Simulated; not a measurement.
# TaO2: properties at the relaxed cell, part 2 of 2

Aim: for TaO2, see whether it has a gap, which orbitals make up the states near it and how charge is shared and compare with the cell as listed.

DFT r2SCAN, scalar-relativistic, plane waves, PAW. The steps go on from the part before.

**4. The cell as listed, for comparison**

Input file input.yaml:

```yaml
crystal:
  lattice:
    - [5.007146, 0.0, 0.0]
    - [0.0, 5.007146, 0.0]
    - [0.0, 0.0, 2.876101]
  atoms:
    - { symbol: Ta, position: [0.0, 0.0, 0.5] }
    - { symbol: Ta, position: [0.5, 0.5, 0.0] }
    - { symbol: O, position: [0.714724, 0.285276, 0.5] }
    - { symbol: O, position: [0.285276, 0.714724, 0.5] }
    - { symbol: O, position: [0.214724, 0.214724, 0.0] }
    - { symbol: O, position: [0.785276, 0.785276, 0.0] }
basis:
  ecutwfc: 500
kpoints:
  mp_grid: { grid: [8, 8, 12] }
hamiltonian:
  xc: r2scan
scf:
  occupations: { method: gaussian, width: 0.1 }
output:
  forces: true
  stress: true
  eigenvalues: true
  populations: true
```

Started as:

```
$ dft run input.yaml --threads 1 --pin off --max-ram 2560MiB --backend cpu --events-out ev --progress --plain --runs-dir out
```

The log of the run, shortened:

```text
Warning: RAYON_NUM_THREADS=1 ignored (pool sized by the plan → 1); use --threads N
[...]
Pseudopotentials: kind: paw
Pseudopotential: Ta, paw, valence charge 13, recommended cutoff 500 eV (meta_gga), Ta.paw
Pseudopotential: O, paw, valence charge 6, recommended cutoff 500 eV (meta_gga), O.paw
Functional definition: r2SCAN
[...]
Crystal: 6 atoms, lattice volume = 72.108 Å³
Basis set: ecut = 500 eV, 1815 PW (Γ), exchange–correlation on 160×160×96 points (64 copies of the dense FFT grid, shifted against one another)
Bands: 31, of which v1, the nominal top of the filled ones, is band 25 counted from 1 (24 counted from 0)
Symmetry: 16 space group operations
Space group: P42/mnm (ITA 136), of the structure as read, at distance tolerance 4.2e-5 Å
k-points: 105 of 768
[...]
Free energy (F): -22169.389467 eV
[...]
E sigma→0 (E₀):  -22169.385192 eV
Entropy (-TS):   -0.008551 eV (-1.425 meV/atom)
Fermi energy:    13.308628 eV
[...]
--- Forces (eV/Å), atoms counted from 1 ---
  atom   1  Ta     0.00000000    -0.00000000     0.00000000
  atom   2  Ta     0.00000000     0.00000000     0.00000000
  atom   3  O      0.02841371    -0.02841371     0.00000000
  atom   4  O     -0.02841371     0.02841371     0.00000000
  atom   5  O      0.02841371     0.02841371     0.00000000
  atom   6  O     -0.02841371    -0.02841371     0.00000000
[...]
--- Stress (GPa, compression-positive) ---
       -6.799645       0.000000       0.000000
        0.000000      -6.799645       0.000000
        0.000000       0.000000      -6.854552
  P = ⅓ Tr σ = -6.8179 GPa (-68.179 kbar)
--- Band table (eV; the first three rows and the last of 105) ---
[...]
--- Löwdin populations: 6 sites ---
  site symbol       q [e]
     0     Ta     11.4778
     1     Ta     11.4778
     2      O      6.7085
     3      O      6.7085
     4      O      6.7085
     5      O      6.7085
  spilling = 0.004204 (of n_electrons = 50.000000)
```

Run time: 24 s. Hardware: 1 thread of Intel Xeon Platinum 8488C (Sapphire Rapids), shared host; peak memory 0.7 GiB.

By site:

```
atom  Löwdin electrons
 Ta1             11.48
 Ta2             11.48
  O3              6.71
  O4              6.71
  O5              6.71
  O6              6.71
```

The Löwdin counts miss 0.21 of the 50 electrons, which the atomic orbitals do not span, so they are no charges.

**5. The listed cell with its atoms relaxed**

Edit input.yaml of step 4 so:

```diff
@@ -24,2 +24,5 @@
   eigenvalues: true
-  populations: true
+relax:
+  adjacent_minimum: "off"
+  f_tol: 0.01
+  max_steps: 40
```

Started as:

```
$ dft run input.yaml --threads 1 --pin off --max-ram 2560MiB --backend cpu --events-out ev --progress --plain --runs-dir out
```

The log of the run, shortened:

```text
Warning: output.stress: scf.convergence.dr2_threshold = 1e-7 eV (the SCF's general default) is looser than the 6e-10 eV advised for a printed stress (1e-10 eV for each atom of the cell: 6). What an SCF threshold leaves in a stress goes as its square root, and in the free energy as the [...]
Warning: RAYON_NUM_THREADS=1 ignored (pool sized by the plan → 1); use --threads N
[...]
[... 4 set-up lines as earlier in the session ...]
[...]
Crystal: 6 atoms, lattice volume = 72.108 Å³
Basis set: ecut = 500 eV, 1815 PW (Γ), exchange–correlation on 160×160×96 points (64 copies of the dense FFT grid, shifted against one another)
Bands: 31, of which v1, the nominal top of the filled ones, is band 25 counted from 1 (24 counted from 0)
[... 2 set-up lines as earlier in the session ...]
[...]
  atom   1  Ta     0.00000000    -0.00000000     0.00000000
  atom   2  Ta     0.00000000     0.00000000     0.00000000
  atom   3  O     -0.00007850     0.00007850     0.00000000
  atom   4  O      0.00007850    -0.00007850     0.00000000
  atom   5  O     -0.00007850    -0.00007850     0.00000000
  atom   6  O      0.00007850     0.00007850     0.00000000
[...]
--- Stress (GPa, compression-positive) ---
       -6.783156       0.000000       0.000000
        0.000000      -6.783156       0.000000
        0.000000       0.000000      -7.022291
  P = ⅓ Tr σ = -6.8629 GPa (-68.629 kbar)
--- Band table (eV; the first three rows and the last of 105) ---
[...]
--- Relaxed structure (3 steps of the walk, 3 accepted, 0 SCFs on fresh bases) ---
  F+E_penalty+E_count = -22169.38963586 eV   max|allowed force component| = 9.815e-5 eV/Å
  atoms:
    - { symbol: Ta, position: [-3.247964526555161e-20, -3.6088494739501825e-21, 0.5] }
    - { symbol: Ta, position: [0.5, 0.5, 0.0] }
    - { symbol: O, position: [0.7150204961817723, 0.2849795038182277, 0.5] }
    - { symbol: O, position: [0.2849795038182277, 0.7150204961817723, 0.5] }
    - { symbol: O, position: [0.21502049618177232, 0.21502049618177232, 0.0] }
    - { symbol: O, position: [0.7849795038182277, 0.7849795038182277, 0.0] }
```

Run time: 59 s. Hardware: 1 thread of Intel Xeon Platinum 8488C (Sapphire Rapids), shared host; peak memory 0.73 GiB.

Relaxation path:

| step | energy from step 1 (eV/cell) | largest force component (eV/Å) |
| --- | --- | --- |
| 1 | 0.0000 | 0.0284 |
| 2 | -0.0001 | 0.0130 |
| 3 | -0.0002 | 0.0001 |

Step 1 is the start.

**6. Outcome**

This closing draws on all 2 parts.

| quantity | value |
| --- | --- |
| gap | none (metal) |
| states at the Fermi level | 2.35 per eV per cell |
| Bader charges | Ta +2.59, O -1.29 e |
| listed cell | 6.9 meV/atom above the relaxed cell, -6.8 GPa, gap none (metal) |
| listed cell, atoms relaxed | 6.8 meV/atom above the relaxed cell, -6.9 GPa, gap none (metal) |

**Reading.** Bands cross the Fermi level: a metal at this level of theory. Of the projected weight within 0.25 eV of the Fermi level, the largest part is Ta 5d (86 %). Charge transfer between the atoms is strong (Bader charges up to 2.6 e). Spin-orbit coupling is left out, which matters for the bands of Ta.
